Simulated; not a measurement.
# CH₃FOS₂W: one molecule under many settings

Aim: run CH₃FOS₂W under a spread of inputs, and see what each costs and gives.

Program: an electronic-structure code, Gaussian basis. Level of theory: the settings change from run to run. These are calculated values, not measurements.

### Step 1. The geometry

The geometry comes from an earlier relaxation with PBE0-D4 in a triple-zeta def2 set; it is a stationary point, not always the lowest conformer. W takes a core potential in def2 sets; no spin-orbit term is included.

SMILES `C[O][W]([F])(=[S])=[S]`, 9 atoms, charge 0, spin multiplicity 1.

Atoms are counted from 1 here; the program's logs count them from 0.

Bond lengths: C1–O2 1.406 Å, C1–H7 1.093 Å, C1–H8 1.093 Å, C1–H9 1.091 Å, O2–W3 1.829 Å, W3–F4 1.853 Å, W3–S5 2.123 Å, W3–S6 2.123 Å. Angles: O2–C1–H7 109.6°, O2–C1–H8 109.6°, O2–C1–H9 108.3°, H7–C1–H8 109.8°, H7–C1–H9 109.8°, H8–C1–H9 109.8°, C1–O2–W3 145.0°, O2–W3–F4 111.1°, O2–W3–S5 108.0°, O2–W3–S6 108.0°, F4–W3–S5 110.7°, F4–W3–S6 110.7°, S5–W3–S6 108.1°.

### Step 2. wB97X/def2-mTZVP

Options: a grid of angular degree 11.

in.yaml reads:

```yaml
crystal:
  periodic: [false, false, false]
  atoms:
    - {symbol: C, position_ang: [0.919116, -1.320818, -0.039296]}
    - {symbol: O, position_ang: [-0.255710, -0.556673, -0.149344]}
    - {symbol: W, position_ang: [-0.971691, 1.119641, -0.004360]}
    - {symbol: F, position_ang: [-2.795851, 1.097209, -0.331879]}
    - {symbol: S, position_ang: [0.024825, 2.382551, -1.390045]}
    - {symbol: S, position_ang: [-0.568523, 1.837230, 1.952611]}
    - {symbol: H, position_ang: [1.321142, -1.231753, 0.972827]}
    - {symbol: H, position_ang: [1.656525, -0.965119, -0.762859]}
    - {symbol: H, position_ang: [0.670168, -2.362268, -0.247653]}
basis:
  gaussian: {orbitals: def2-mTZVP, final_grid: {core_spheres: 5, valence_spheres: 4, degree: 11}}
hamiltonian: {xc: {name: wB97X}}
```

Command:

```bash
$ dft run in.yaml --threads 4 --pin off --events-out ev --progress --plain --max-ram 11315MiB
```

Standard output:

```text
Functional definition: wB97X
  name "wB97X"
  cite "Chai & Head-Gordon, J. Chem. Phys. 128, 084106 (2008) doi:10.1063/1.2834918"
  cite "Becke, J. Chem. Phys. 107, 8554 (1997) doi:10.1063/1.475007"
  parameter omega = 0.3/bohr
  parameter cx = 0.157706
  parameter cx1 = 0.726479
  parameter cx2 = 1.04760
  parameter cx3 = -5.70635
  parameter cx4 = 13.2794
  parameter css1 = -4.33879
  parameter css2 = 18.2308
  parameter css3 = -31.7430
  parameter css4 = 17.2901
  parameter cos1 = 2.37031
  parameter cos2 = -11.3995
  parameter cos3 = 6.58405
  parameter cos4 = -3.78132
  # The coefficients of nought are those of the uniform gas.
  exchange = spin_sum(e_x_unif_sr(omega)*poly(b97_u_x, 1 - cx, cx1, cx2, cx3, cx4)) + cx*exact_x_sr(omega)
      + exact_x_lr(omega)
  correlation = spin_sum(e_c_pw_same_spin*poly(b97_u_same, 1, css1, css2, css3, css4))
      + integral(e_c_pw_opposite_spin*poly(b97_u_opposite, 1, cos1, cos2, cos3, cos4))
1425 factors; their error is unknown
382 factors; integrals over basis functions are off by at most 7.1e-6 eV
mean field evaluation 1: about -29342.6983 eV, gradient 6.7e1 eV
mean field evaluation 2: about -29315.6176 eV, gradient 1.4e2 eV
mean field evaluation 4: about -29351.3773 eV, gradient 8.4e0 eV
mean field evaluation 8: about -29351.5074 eV, gradient 2.9e0 eV
mean field evaluation 16: about -29351.5739 eV, gradient 2.4e-4 eV
mean field -29351.57391896 eV, -1078.6504463104 hartree, gradient 8.4e-5 eV, S^2 0.000000; 0 other end points of the search recorded, 0 dependent functions left out
reference -29351.57389300 eV, -1078.6504453564 hartree; 36, 36 occupied and 115, 115 virtual orbitals, 1425 factors
Total energy: -29351.57389300 eV, -1078.6504453564 hartree
```

Wall time 2.8 s (4 threads of Arm Neoverse V1, shared host); peak memory 0.51 GiB.

### Step 3. r2SCANh/x2c-TZVPPall

Set apart from the defaults: finite nuclei, D4 dispersion, high accuracy, the search for lower states set to light.

in.yaml: that of step 2 with these lines changed.

```diff
@@ -13,3 +13,6 @@
 basis:
-  gaussian: {orbitals: def2-mTZVP, final_grid: {core_spheres: 5, valence_spheres: 4, degree: 11}}
-hamiltonian: {xc: {name: wB97X}}
+  gaussian: {orbitals: x2c-TZVPPall, nuclear_model: gaussian}
+hamiltonian: {xc: {name: r2SCANh}, dispersion: d4}
+accuracy: high
+scf: {lower_state_search: light}
+output: {forces: true}
```

The command is unchanged.

Standard output, cut to the lines that bear on the results:

```text
Functional definition: r2SCANh
  name "r2SCANh"
  cite "Bursch, Neugebauer, Ehlert & Grimme, J. Chem. Phys. 156, 134105 (2022) doi:10.1063/5.0086040"
  cite "Furness, Kaplan, Ning, Perdew & Sun, J. Phys. Chem. Lett. 11, 8208 (2020) doi:10.1021/acs.jpclett.0c02405"
  cite "Furness, Kaplan, Ning, Perdew & Sun, J. Phys. Chem. Lett. 11, 9248 (2020) doi:10.1021/acs.jpclett.0c03077"
  parent r2scan
[...]
5266 factors; integrals over basis functions are off by at most 6.7e-8 eV
[...]
mean field -466880.31652826 eV, -17157.5351695687 hartree, gradient 2.6e-8 eV, S^2 0.000000; 0 other end points of the search recorded, 0 dependent functions left out
[...]
reference -466880.31652964 eV, -17157.5351696197 hartree; 66, 66 occupied and 250, 250 virtual orbitals, 5266 factors
Total energy: -466880.39306089 eV, -17157.5379820912 hartree
Relativity: scalar
Atom 0 at     0.919116    -1.320818    -0.039296 Å, force     0.208616    -0.116694     0.023271 eV/Å
Atom 1 at    -0.255710    -0.556673    -0.149344 Å, force    -0.277925     0.325003     0.000155 eV/Å
Atom 2 at    -0.971691     1.119641    -0.004360 Å, force    -0.026072    -0.068845    -0.014293 eV/Å
Atom 3 at    -2.795851     1.097209    -0.331879 Å, force     0.357706    -0.009327     0.061660 eV/Å
Atom 4 at     0.024825     2.382551    -1.390045 Å, force    -0.107413    -0.127525     0.115452 eV/Å
Atom 5 at    -0.568523     1.837230     1.952611 Å, force    -0.054533    -0.080527    -0.178990 eV/Å
Atom 6 at     1.321142    -1.231753     0.972827 Å, force    -0.041956     0.002371    -0.080922 eV/Å
Atom 7 at     1.656525    -0.965119    -0.762859 Å, force    -0.068458    -0.018846     0.057309 eV/Å
Atom 8 at     0.670168    -2.362268    -0.247653 Å, force     0.010034     0.094390     0.016357 eV/Å
Dipole moment:     0.354641    -0.680381    -0.039322 e Å
```

It took 90 s on 4 threads of Arm Neoverse V1, shared host; peak memory 3.6 GiB.

Largest force 0.428 eV/Å, dipole 3.69 D.

### Step 4. wPBEh/def2-SVPD

Set apart from the defaults: unrestricted orbitals.

in.yaml: that of step 3 with these lines changed.

```diff
@@ -13,6 +13,5 @@
 basis:
-  gaussian: {orbitals: x2c-TZVPPall, nuclear_model: gaussian}
-hamiltonian: {xc: {name: r2SCANh}, dispersion: d4}
-accuracy: high
-scf: {lower_state_search: light}
+  gaussian: {orbitals: def2-SVPD}
+magnetization: {spin_polarized: true, initial_magnetization: 0}
+hamiltonian: {xc: {name: wPBEh}}
 output: {forces: true}
```

The command is unchanged.

Standard output, cut to the lines that bear on the results:

```text
Functional definition: wPBEh
  name "wPBEh"
  cite "Heyd, Scuseria & Ernzerhof, J. Chem. Phys. 118, 8207 (2003) doi:10.1063/1.1564060"
  cite "Krukau, Vydrov, Izmaylov & Scuseria, J. Chem. Phys. 125, 224106 (2006) doi:10.1063/1.2404663"
  cite "Heyd & Scuseria, J. Chem. Phys. 120, 7274 (2004) doi:10.1063/1.1668634"
  cite "Ernzerhof & Perdew, J. Chem. Phys. 109, 3313 (1998) doi:10.1063/1.476928"
  cite "Perdew, Burke & Ernzerhof, Phys. Rev. Lett. 77, 3865 (1996) doi:10.1103/PhysRevLett.77.3865"
  parent pbe
[...]
1691 factors; integrals over basis functions are off by at most 1.1e-3 eV
169 factors; integrals over basis functions are off by at most 7.9e-7 eV
[...]
mean field -29328.24799889 eV, -1077.7932345587 hartree, gradient 3.1e-5 eV, S^2 0.000000; 0 other end points of the search recorded, 0 dependent functions left out
[...]
reference -29328.24805775 eV, -1077.7932367219 hartree; 36, 36 occupied and 143, 143 virtual orbitals, 1691 factors
Total energy: -29328.24805775 eV, -1077.7932367219 hartree
Atom 0 at     0.919116    -1.320818    -0.039296 Å, force    -0.208672     0.095107    -0.026217 eV/Å
Atom 1 at    -0.255710    -0.556673    -0.149344 Å, force     0.267167    -0.357210    -0.009059 eV/Å
Atom 2 at    -0.971691     1.119641    -0.004360 Å, force    -0.005082     0.014460     0.000743 eV/Å
Atom 3 at    -2.795851     1.097209    -0.331879 Å, force    -0.556768     0.020934    -0.095726 eV/Å
Atom 4 at     0.024825     2.382551    -1.390045 Å, force     0.201529     0.236583    -0.238929 eV/Å
Atom 5 at    -0.568523     1.837230     1.952611 Å, force     0.097261     0.139465     0.352740 eV/Å
Atom 6 at     1.321142    -1.231753     0.972827 Å, force     0.089587     0.016243     0.226212 eV/Å
Atom 7 at     1.656525    -0.965119    -0.762859 Å, force     0.165294     0.075917    -0.162764 eV/Å
Atom 8 at     0.670168    -2.362268    -0.247653 Å, force    -0.050316    -0.241498    -0.047001 eV/Å
Dipole moment:     0.359699    -0.673792    -0.037299 e Å
```

Run time: 11 s. Hardware: 4 threads of Arm Neoverse V1, shared host; peak memory 0.88 GiB.

Largest force 0.565 eV/Å, dipole 3.67 D, ⟨S²⟩ 0.000.

### Step 5. revPBE/def2-mTZVP

This run has multiplicity 3, D3(BJ) dispersion, the search for lower states set to off.

in.yaml: that of step 4 with these lines changed.

```diff
@@ -13,5 +13,5 @@
 basis:
-  gaussian: {orbitals: def2-SVPD}
-magnetization: {spin_polarized: true, initial_magnetization: 0}
-hamiltonian: {xc: {name: wPBEh}}
-output: {forces: true}
+  gaussian: {orbitals: def2-mTZVP}
+magnetization: {spin_polarized: true, initial_magnetization: 2}
+hamiltonian: {xc: {name: revPBE}, dispersion: d3bj}
+scf: {lower_state_search: off}
```

Same command.

Standard output, cut to the lines that bear on the results:

```text
Functional definition: revPBE
  name "revPBE"
  cite "Zhang & Yang, Phys. Rev. Lett. 80, 890 (1998) doi:10.1103/PhysRevLett.80.890"
  cite "Perdew, Burke & Ernzerhof, Phys. Rev. Lett. 77, 3865 (1996) doi:10.1103/PhysRevLett.77.3865"
[...]
1405 factors; their error is unknown
[...]
mean field -29347.48313748 eV, -1078.5001128637 hartree, gradient 5.9e-6 eV, S^2 2.004436; 0 other end points of the search recorded, 0 dependent functions left out
reference -29347.48319379 eV, -1078.5001149332 hartree; 37, 35 occupied and 114, 116 virtual orbitals, 1405 factors
Total energy: -29348.09107029 eV, -1078.5224539824 hartree
Checks for a lower state left out: stability, starts, cluster_reference, orbital_swaps, neighbouring_geometries, increment
```

Wall time 2.6 s (4 threads of Arm Neoverse V1, shared host).

⟨S²⟩ 2.004.

### Step 6. r2SCANh/def2-mTZVP

in.yaml: that of step 5 with these lines changed.

```diff
@@ -14,4 +14,3 @@
   gaussian: {orbitals: def2-mTZVP}
-magnetization: {spin_polarized: true, initial_magnetization: 2}
-hamiltonian: {xc: {name: revPBE}, dispersion: d3bj}
-scf: {lower_state_search: off}
+hamiltonian: {xc: {name: r2SCANh}}
+output: {forces: true}
```

The command is unchanged.

Standard output, cut to the lines that bear on the results:

```text
Functional definition: r2SCANh
  name "r2SCANh"
  cite "Bursch, Neugebauer, Ehlert & Grimme, J. Chem. Phys. 156, 134105 (2022) doi:10.1063/5.0086040"
  cite "Furness, Kaplan, Ning, Perdew & Sun, J. Phys. Chem. Lett. 11, 8208 (2020) doi:10.1021/acs.jpclett.0c02405"
  cite "Furness, Kaplan, Ning, Perdew & Sun, J. Phys. Chem. Lett. 11, 9248 (2020) doi:10.1021/acs.jpclett.0c03077"
  parent r2scan
[...]
1437 factors; integrals over basis functions are off by at most 1.0e-3 eV
[...]
mean field -29349.36201088 eV, -1078.5691601878 hartree, gradient 4.0e-5 eV, S^2 0.000000; 0 other end points of the search recorded, 0 dependent functions left out
[...]
reference -29349.36202300 eV, -1078.5691606333 hartree; 36, 36 occupied and 115, 115 virtual orbitals, 1437 factors
Total energy: -29349.36202300 eV, -1078.5691606333 hartree
Atom 0 at     0.919116    -1.320818    -0.039296 Å, force     0.276031    -0.110006     0.037171 eV/Å
Atom 1 at    -0.255710    -0.556673    -0.149344 Å, force    -0.160210    -0.238060    -0.073721 eV/Å
Atom 2 at    -0.971691     1.119641    -0.004360 Å, force    -0.142174    -0.200696    -0.053867 eV/Å
Atom 3 at    -2.795851     1.097209    -0.331879 Å, force    -0.319624     0.000891    -0.057089 eV/Å
Atom 4 at     0.024825     2.382551    -1.390045 Å, force     0.266449     0.344385    -0.395986 eV/Å
Atom 5 at    -0.568523     1.837230     1.952611 Å, force     0.099040     0.188723     0.544583 eV/Å
Atom 6 at     1.321142    -1.231753     0.972827 Å, force    -0.010112    -0.012415    -0.044879 eV/Å
Atom 7 at     1.656525    -0.965119    -0.762859 Å, force    -0.025003    -0.024455     0.033024 eV/Å
Atom 8 at     0.670168    -2.362268    -0.247653 Å, force     0.015603     0.051635     0.010765 eV/Å
Dipole moment:     0.371588    -0.708425    -0.040637 e Å
```

Run time: 6.5 s. Hardware: 4 threads of Arm Neoverse V1, shared host; peak memory 0.46 GiB.

Largest force 0.589 eV/Å, dipole 3.85 D.

### Step 7. wB97X/def2-TZVPD

Options: charge +1, multiplicity 2, a grid of angular degree 23.

in.yaml: that of step 6 with these lines changed.

```diff
@@ -13,4 +13,6 @@
 basis:
-  gaussian: {orbitals: def2-mTZVP}
-hamiltonian: {xc: {name: r2SCANh}}
+  gaussian: {orbitals: def2-TZVPD, final_grid: {core_spheres: 8, valence_spheres: 7, degree: 23}}
+total_charge: 1
+magnetization: {spin_polarized: true, initial_magnetization: 1}
+hamiltonian: {xc: {name: wB97X}}
 output: {forces: true}
```

Launched as before.

Standard output, cut to the lines that bear on the results:

```text
Functional definition: wB97X
  name "wB97X"
  cite "Chai & Head-Gordon, J. Chem. Phys. 128, 084106 (2008) doi:10.1063/1.2834918"
  cite "Becke, J. Chem. Phys. 107, 8554 (1997) doi:10.1063/1.475007"
[...]
  # The coefficients of nought are those of the uniform gas.
[...]
      + exact_x_lr(omega)
[...]
      + integral(e_c_pw_opposite_spin*poly(b97_u_opposite, 1, cos1, cos2, cos3, cos4))
1686 factors; their error is unknown
453 factors; integrals over basis functions are off by at most 3.6e-5 eV
[...]
mean field -29344.23049237 eV, -1078.3805803607 hartree, gradient 2.3e-5 eV, S^2 0.845749; 4 other end points of the search recorded, 0 dependent functions left out
[...]
reference -29344.23043922 eV, -1078.3805784077 hartree; 36, 35 occupied and 243, 244 virtual orbitals, 1686 factors
Total energy: -29344.23043922 eV, -1078.3805784077 hartree
Atom 0 at     0.919116    -1.320818    -0.039296 Å, force     0.922769    -0.751195     0.051691 eV/Å
Atom 1 at    -0.255710    -0.556673    -0.149344 Å, force    -1.096231     1.821746     0.093249 eV/Å
Atom 2 at    -0.971691     1.119641    -0.004360 Å, force    -1.422279    -2.560650    -0.637384 eV/Å
Atom 3 at    -2.795851     1.097209    -0.331879 Å, force     0.892071     0.041368     0.165577 eV/Å
Atom 4 at     0.024825     2.382551    -1.390045 Å, force     0.485764     0.711651     0.005574 eV/Å
Atom 5 at    -0.568523     1.837230     1.952611 Å, force     0.409411     0.637314     0.337600 eV/Å
Atom 6 at     1.321142    -1.231753     0.972827 Å, force    -0.073188     0.003276    -0.047569 eV/Å
Atom 7 at     1.656525    -0.965119    -0.762859 Å, force    -0.085908    -0.003667     0.017998 eV/Å
Atom 8 at     0.670168    -2.362268    -0.247653 Å, force    -0.032409     0.100157     0.013263 eV/Å
Dipole moment:     0.684149    -0.247175     0.087493 e Å
```

Wall time 43 s (4 threads of Arm Neoverse V1, shared host); peak memory 2.1 GiB.

Largest force 2.998 eV/Å, ⟨S²⟩ 0.846.

### Step 8. revPBE/x2c-TZVPPall

This run has a point charge of 2.00 e beside it, D3(BJ) with three-body dispersion, high accuracy, the search for lower states set to full.

in.yaml: that of step 7 with these lines changed.

```diff
@@ -13,6 +13,6 @@
 basis:
-  gaussian: {orbitals: def2-TZVPD, final_grid: {core_spheres: 8, valence_spheres: 7, degree: 23}}
-total_charge: 1
-magnetization: {spin_polarized: true, initial_magnetization: 1}
-hamiltonian: {xc: {name: wB97X}}
+  gaussian: {orbitals: x2c-TZVPPall, point_charges: [{charge: 2.00, position_ang: [5.380, 0.864, -0.312]}]}
+hamiltonian: {xc: {name: revPBE}, dispersion: d3bjatm}
+accuracy: high
+scf: {lower_state_search: full}
 output: {forces: true}
```

Launched as before.

Standard output, cut to the lines that bear on the results:

```text
Functional definition: revPBE
  name "revPBE"
  cite "Zhang & Yang, Phys. Rev. Lett. 80, 890 (1998) doi:10.1103/PhysRevLett.80.890"
  cite "Perdew, Burke & Ernzerhof, Phys. Rev. Lett. 77, 3865 (1996) doi:10.1103/PhysRevLett.77.3865"
[...]
5268 factors; integrals over basis functions are off by at most 6.3e-8 eV
[...]
mean field -466944.67157033 eV, -17159.9001737436 hartree, gradient 5.6e-8 eV, S^2 0.000000; 3 other end points of the search recorded, 0 dependent functions left out
[...]
reference -466944.67157768 eV, -17159.9001740136 hartree; 66, 66 occupied and 250, 250 virtual orbitals, 5268 factors
Total energy: -466945.27918253 eV, -17159.9225030799 hartree
Relativity: scalar
Atom 0 at     0.919116    -1.320818    -0.039296 Å, force    -0.376177    -0.021840     0.206193 eV/Å
Atom 1 at    -0.255710    -0.556673    -0.149344 Å, force     0.277701    -0.610234    -0.136388 eV/Å
Atom 2 at    -0.971691     1.119641    -0.004360 Å, force    -1.076275     0.071959     0.151195 eV/Å
Atom 3 at    -2.795851     1.097209    -0.331879 Å, force     0.097635     0.044270     0.029931 eV/Å
Atom 4 at     0.024825     2.382551    -1.390045 Å, force     0.614258     0.423837    -0.535909 eV/Å
Atom 5 at    -0.568523     1.837230     1.952611 Å, force     0.204528     0.115967     0.426100 eV/Å
Atom 6 at     1.321142    -1.231753     0.972827 Å, force     0.080537    -0.031814     0.361575 eV/Å
Atom 7 at     1.656525    -0.965119    -0.762859 Å, force     0.299379     0.129418    -0.422739 eV/Å
Atom 8 at     0.670168    -2.362268    -0.247653 Å, force     0.026091    -0.233775    -0.062680 eV/Å
Dipole moment:    -0.315689    -0.625623     0.085897 e Å
```

Run time: 67 s. Hardware: 4 threads of Arm Neoverse V1, shared host; peak memory 2.8 GiB.

Largest force 1.089 eV/Å, dipole 3.39 D.

### Step 9. The runs in one table

```
               level  charge  multiplicity               geometry  functions  energy (eV)   time
    wB97X/def2-mTZVP       0             1                relaxed        151   -29351.574  2.8 s
r2SCANh/x2c-TZVPPall       0             1                relaxed        316  -466880.393   90 s
     wPBEh/def2-SVPD       0             1                relaxed        179   -29328.248   11 s
   revPBE/def2-mTZVP       0             3                relaxed        151   -29348.091  2.6 s
  r2SCANh/def2-mTZVP       0             1                relaxed        151   -29349.362  6.5 s
    wB97X/def2-TZVPD       1             2                relaxed        279   -29344.230   43 s
 revPBE/x2c-TZVPPall       0             1  relaxed, point charge        316  -466945.279   67 s
```

### Step 10. Summary of results

| quantity | value |
| --- | --- |
| runs | 7 |
| quickest | revPBE/def2-mTZVP, 2.6 s |
| slowest | r2SCANh/x2c-TZVPPall, 90 s |
| spread of total energies, same state and geometry | 437552.1 eV |
| dipole, same state and geometry | 3.67 to 3.85 D |

r2SCANh/x2c-TZVPPall took 34 times as long as revPBE/def2-mTZVP. The jobs differ in tasks and options as well as level. The totals spread over 437552 eV; they can't be compared across methods or bases. Some of these runs are scalar-relativistic and others not, which shifts the totals of all-electron atoms past neon by several eV an atom and more; core potentials, where a basis has them, take the core out of the total altogether. At the PBE0-D4/def2-TZVP geometry and in the same state, the sound runs without point charges leave forces up to 0.59 eV/Å (r2SCANh/def2-mTZVP). At that geometry and state the dipole changes by 5 % between the lowest and highest value.
